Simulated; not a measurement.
**C₂H₂₄Si₉: trial inputs and their diagnosis**

2 inputs were typed for C₂H₂₄Si₉. Each is run as it stands; the log then has to tell whether the result can be used.

Computed with an electronic-structure code, Gaussian basis. Level: the settings change from run to run.

4 further runs of the same task are left out: 4 that didn't finish.

### 1 The molecule

An earlier r2SCAN-D4/def2-SVP relaxation fixed the geometry.

SMILES `C[SiH2][SiH2][SiH2][SiH2][SiH2][SiH2][SiH2][SiH2][SiH2]C`, 35 atoms, charge 0, spin multiplicity 1.

Atoms are counted from 1 here; the program's logs count them from 0.

Bond lengths: C1–Si2 1.887 Å, C1–H12 1.102 Å, C1–H13 1.102 Å, C1–H14 1.102 Å, Si2–Si3 2.350 Å, Si2–H15 1.499 Å, Si2–H16 1.497 Å, Si3–Si4 2.350 Å, Si3–H17 1.498 Å, Si3–H18 1.499 Å, Si4–Si5 2.350 Å, Si4–H19 1.498 Å, Si4–H20 1.499 Å, Si5–Si6 2.351 Å, Si5–H21 1.499 Å, Si5–H22 1.500 Å, Si6–Si7 2.350 Å, Si6–H23 1.498 Å and more. Angles: Si2–C1–H12 110.8°, Si2–C1–H13 111.1°, Si2–C1–H14 110.8°, H12–C1–H13 108.0°, H12–C1–H14 108.0°, H13–C1–H14 107.9°, C1–Si2–Si3 109.8°, C1–Si2–H15 110.1°, C1–Si2–H16 110.6°, Si3–Si2–H15 108.1°, Si3–Si2–H16 110.5°, H15–Si2–H16 107.6°, Si2–Si3–Si4 107.3°, Si2–Si3–H17 111.1°, Si2–Si3–H18 110.7°, Si4–Si3–H17 109.1°, Si4–Si3–H18 110.3°, H17–Si3–H18 108.2° and more.

Geometry (Å):

```mol
C2H24Si9
  3D, bonds by distance, orders not assigned

 35 34  0  0  0  0  0  0  0  0999 V2000
   -5.6932    0.8464   -0.4242 C   0  0
   -4.5127    0.5005   -1.8557 Si  0  0
   -3.6757   -1.6893   -1.6868 Si  0  0
   -2.8014   -1.9389    0.4799 Si  0  0
   -1.3891   -0.1040    0.8786 Si  0  0
    0.1503    0.1076   -0.8857 Si  0  0
    1.6268    1.8765   -0.4256 Si  0  0
    2.4235    1.5644    1.7647 Si  0  0
    3.1237   -0.6725    1.9319 Si  0  0
    4.6502   -1.0521    0.1845 Si  0  0
    5.9996    0.2669    0.2088 C   0  0
   -6.5483    0.1515   -0.4446 H   0  0
   -6.0888    1.8737   -0.4748 H   0  0
   -5.1802    0.7276    0.5439 H   0  0
   -3.3515    1.4472   -1.8075 H   0  0
   -5.2040    0.6977   -3.1693 H   0  0
   -2.5862   -1.9302   -2.6868 H   0  0
   -4.7632   -2.6931   -1.9279 H   0  0
   -2.0194   -3.2080    0.6234 H   0  0
   -3.9221   -1.9613    1.4759 H   0  0
   -0.6509   -0.2517    2.1748 H   0  0
   -2.2099    1.1493    0.9587 H   0  0
   -0.5873    0.3252   -2.1714 H   0  0
    0.9239   -1.1708   -1.0027 H   0  0
    0.9016    3.1805   -0.5573 H   0  0
    2.7790    1.8775   -1.3843 H   0  0
    1.3400    1.8918    2.7451 H   0  0
    3.5870    2.4709    2.0336 H   0  0
    3.7627   -0.9263    3.2636 H   0  0
    1.9333   -1.5737    1.8051 H   0  0
    3.8961   -0.9915   -1.1093 H   0  0
    5.2463   -2.4211    0.2991 H   0  0
    6.7207    0.1117   -0.6100 H   0  0
    6.5547    0.2450    1.1606 H   0  0
    5.5646    1.2726    0.0919 H   0  0
  1  2  8  0
  1 12  8  0
  1 13  8  0
  1 14  8  0
  2  3  8  0
  2 15  8  0
  2 16  8  0
  3  4  8  0
  3 17  8  0
  3 18  8  0
  4  5  8  0
  4 19  8  0
  4 20  8  0
  5  6  8  0
  5 21  8  0
  5 22  8  0
  6  7  8  0
  6 23  8  0
  6 24  8  0
  7  8  8  0
  7 25  8  0
  7 26  8  0
  8  9  8  0
  8 27  8  0
  8 28  8  0
  9 10  8  0
  9 29  8  0
  9 30  8  0
 10 11  8  0
 10 31  8  0
 10 32  8  0
 11 33  8  0
 11 34  8  0
 11 35  8  0
M  END
```

### 2 Attempt 1

Contents of in.yaml:

```yaml
crystal:
  periodic: [false, false, false]
  atoms:
    - {symbol: C, position_ang: [-5.693193, 0.846357, -0.424200]}
    - {symbol: Si, position_ang: [-4.512736, 0.500525, -1.855706]}
    - {symbol: Si, position_ang: [-3.675659, -1.689341, -1.686833]}
    - {symbol: Si, position_ang: [-2.801445, -1.938854, 0.479916]}
    - {symbol: Si, position_ang: [-1.389113, -0.103993, 0.878555]}
    - {symbol: Si, position_ang: [0.150266, 0.107627, -0.885686]}
    - {symbol: Si, position_ang: [1.626756, 1.876547, -0.425557]}
    - {symbol: Si, position_ang: [2.423543, 1.564387, 1.764746]}
    - {symbol: Si, position_ang: [3.123657, -0.672483, 1.931893]}
    - {symbol: Si, position_ang: [4.650197, -1.052068, 0.184451]}
    - {symbol: C, position_ang: [5.999596, 0.266926, 0.208807]}
    - {symbol: H, position_ang: [-6.548280, 0.151468, -0.444586]}
    - {symbol: H, position_ang: [-6.088772, 1.873740, -0.474754]}
    - {symbol: H, position_ang: [-5.180246, 0.727600, 0.543885]}
    - {symbol: H, position_ang: [-3.351514, 1.447242, -1.807538]}
    - {symbol: H, position_ang: [-5.203959, 0.697667, -3.169319]}
    - {symbol: H, position_ang: [-2.586222, -1.930249, -2.686777]}
    - {symbol: H, position_ang: [-4.763207, -2.693088, -1.927914]}
    - {symbol: H, position_ang: [-2.019382, -3.207979, 0.623411]}
    - {symbol: H, position_ang: [-3.922113, -1.961316, 1.475853]}
    - {symbol: H, position_ang: [-0.650897, -0.251662, 2.174796]}
    - {symbol: H, position_ang: [-2.209866, 1.149327, 0.958665]}
    - {symbol: H, position_ang: [-0.587279, 0.325154, -2.171374]}
    - {symbol: H, position_ang: [0.923879, -1.170822, -1.002680]}
    - {symbol: H, position_ang: [0.901617, 3.180488, -0.557321]}
    - {symbol: H, position_ang: [2.778960, 1.877471, -1.384348]}
    - {symbol: H, position_ang: [1.339956, 1.891807, 2.745110]}
    - {symbol: H, position_ang: [3.587030, 2.470898, 2.033619]}
    - {symbol: H, position_ang: [3.762747, -0.926310, 3.263604]}
    - {symbol: H, position_ang: [1.933277, -1.573737, 1.805068]}
    - {symbol: H, position_ang: [3.896113, -0.991481, -1.109348]}
    - {symbol: H, position_ang: [5.246347, -2.421118, 0.299073]}
    - {symbol: H, position_ang: [6.720692, 0.111674, -0.609974]}
    - {symbol: H, position_ang: [6.554654, 0.245036, 1.160598]}
    - {symbol: H, position_ang: [5.564584, 1.272583, 0.091856]}
basis:
  gaussian: {orbitals: cc-pVDZ}
hamiltonian: {xc: {name: HF}}
correlation: {active_space: {window: {electrons: 6, orbitals: 2}}}
scf: {lower_state_search: off}
```

Command:

```sh
dft run in.yaml --threads 4 --pin off --events-out ev --progress --plain --max-ram 6963MiB
```

The log of the run:

```text
Functional definition: HF
  name "HF"
  cite "Fock, Z. Phys. 61, 126 (1930) doi:10.1007/BF01340294"
  parent pbe
  exchange = exact_x
  correlation = 0
these checks for a lower state are left out or cut short: stability, starts, cluster_reference, orbital_swaps, neighbouring_geometries, increment
2941 factors; integrals over basis functions are off by at most 1.0e-3 eV
mean field evaluation 1: about -73195.4460 eV, gradient 3.6e1 eV
mean field evaluation 2: about -73195.6319 eV, gradient 3.6e1 eV
mean field evaluation 4: about -73201.4772 eV, gradient 4.7e0 eV
mean field evaluation 8: about -73201.5822 eV, gradient 1.2e-1 eV
mean field -73201.58232618 eV, -2690.1085326725 hartree, gradient 3.8e-6 eV, S^2 0.000000; 0 other end points of the search recorded, 0 dependent functions left out
reference -73201.58232618 eV, -2690.1085326725 hartree; 81, 81 occupied and 229, 229 virtual orbitals, 2941 factors
Error: 6 electrons in 2 orbitals form no window around the highest filled level of the reference
```

Run time: 26 s. Hardware: 4 threads of Intel Xeon at 2.50GHz, shared host; peak memory 1.4 GiB.

What is wrong: The run stopped with an error. The active space doesn't fit the electrons. Fix: choose a window whose electrons and orbitals fit the reference.

### 3 Attempt 2

Contents of in.yaml:

```yaml
crystal:
  periodic: [false, false, false]
  atoms:
    - {symbol: C, position_ang: [-5.693193, 0.846357, -0.424200]}
    - {symbol: Si, position_ang: [-4.512736, 0.500525, -1.855706]}
    - {symbol: Si, position_ang: [-3.675659, -1.689341, -1.686833]}
    - {symbol: Si, position_ang: [-2.801445, -1.938854, 0.479916]}
    - {symbol: Si, position_ang: [-1.389113, -0.103993, 0.878555]}
    - {symbol: Si, position_ang: [0.150266, 0.107627, -0.885686]}
    - {symbol: Si, position_ang: [1.626756, 1.876547, -0.425557]}
    - {symbol: Si, position_ang: [2.423543, 1.564387, 1.764746]}
    - {symbol: Si, position_ang: [3.123657, -0.672483, 1.931893]}
    - {symbol: Si, position_ang: [4.650197, -1.052068, 0.184451]}
    - {symbol: C, position_ang: [5.999596, 0.266926, 0.208807]}
    - {symbol: H, position_ang: [-6.548280, 0.151468, -0.444586]}
    - {symbol: H, position_ang: [-6.088772, 1.873740, -0.474754]}
    - {symbol: H, position_ang: [-5.180246, 0.727600, 0.543885]}
    - {symbol: H, position_ang: [-3.351514, 1.447242, -1.807538]}
    - {symbol: H, position_ang: [-5.203959, 0.697667, -3.169319]}
    - {symbol: H, position_ang: [-2.586222, -1.930249, -2.686777]}
    - {symbol: H, position_ang: [-4.763207, -2.693088, -1.927914]}
    - {symbol: H, position_ang: [-2.019382, -3.207979, 0.623411]}
    - {symbol: H, position_ang: [-3.922113, -1.961316, 1.475853]}
    - {symbol: H, position_ang: [-0.650897, -0.251662, 2.174796]}
    - {symbol: H, position_ang: [-2.209866, 1.149327, 0.958665]}
    - {symbol: H, position_ang: [-0.587279, 0.325154, -2.171374]}
    - {symbol: H, position_ang: [0.923879, -1.170822, -1.002680]}
    - {symbol: H, position_ang: [0.901617, 3.180488, -0.557321]}
    - {symbol: H, position_ang: [2.778960, 1.877471, -1.384348]}
    - {symbol: H, position_ang: [1.339956, 1.891807, 2.745110]}
    - {symbol: H, position_ang: [3.587030, 2.470898, 2.033619]}
    - {symbol: H, position_ang: [3.762747, -0.926310, 3.263604]}
    - {symbol: H, position_ang: [1.933277, -1.573737, 1.805068]}
    - {symbol: H, position_ang: [3.896113, -0.991481, -1.109348]}
    - {symbol: H, position_ang: [5.246347, -2.421118, 0.299073]}
    - {symbol: H, position_ang: [6.720692, 0.111674, -0.609974]}
    - {symbol: H, position_ang: [6.554654, 0.245036, 1.160598]}
    - {symbol: H, position_ang: [5.564584, 1.272583, 0.091856]}
basis:
  gaussian: {orbitals: STO-3G, fitting: {mean_field: cc-pVTZ-jkfit}}
total_charge: -3
magnetization: {spin_polarized: true, initial_magnetization: 1}
hamiltonian: {xc: {name: HSE06}, dispersion: d4}
```

Launched as before.

The log of the run:

```text
Functional definition: HSE06
  name "HSE06"
  cite "Heyd, Scuseria & Ernzerhof, J. Chem. Phys. 118, 8207 (2003) doi:10.1063/1.1564060"
  cite "Krukau, Vydrov, Izmaylov & Scuseria, J. Chem. Phys. 125, 224106 (2006) doi:10.1063/1.2404663"
  cite "Heyd & Scuseria, J. Chem. Phys. 120, 7274 (2004) doi:10.1063/1.1668634"
  cite "Ernzerhof & Perdew, J. Chem. Phys. 109, 3313 (1998) doi:10.1063/1.476928"
  cite "Perdew, Burke & Ernzerhof, Phys. Rev. Lett. 77, 3865 (1996) doi:10.1103/PhysRevLett.77.3865"
  parent pbe
  parameter a = 0.25
  parameter omega = 0.11/bohr
  # The whole range is PBE's own exchange, as in plane waves. The composition of these papers is wPBEh.
  exchange = pbe_x - a*pbe_x_sr(omega) + a*exact_x_sr(omega)
  correlation = pbe_c
1967 factors; integrals over basis functions are off by at most 8.5e-4 eV
1967 factors; integrals over basis functions are off by at most 1.8e-7 eV
mean field evaluation 1: about -72446.1338 eV, gradient 2.7e1 eV
mean field evaluation 2: about -72436.3173 eV, gradient 3.7e1 eV
mean field evaluation 4: about -72450.1074 eV, gradient 1.4e1 eV
mean field evaluation 8: about -72454.6447 eV, gradient 1.5e0 eV
mean field evaluation 16: about -72454.6703 eV, gradient 1.0e-2 eV
mean field evaluation 32: about -72454.4391 eV, gradient 2.4e0 eV
mean field evaluation 64: about -72454.1018 eV, gradient 3.4e0 eV
Error: SIGTERM received: run cancelled behind 82 evaluations of the mean field
```

Run time: 2 min. Hardware: 4 threads of Intel Xeon at 2.50GHz, shared host.

**Diagnosis.** The run hit its time limit. The charge is far from anything that the molecule holds. It asks for charge -3; the species has 0. To mend it, type the charge that the molecule really has.

### 4 How the tries ended

```
attempt         level                ended                                                    cause   time
      1    HF/cc-pVDZ  stopped by an error               the active space doesn't fit the electrons   26 s
      2  HSE06/STO-3G              timeout  the charge is far from anything that the molecule holds  2 min
```

In words: 1 stopped by an error, 1 timeout.
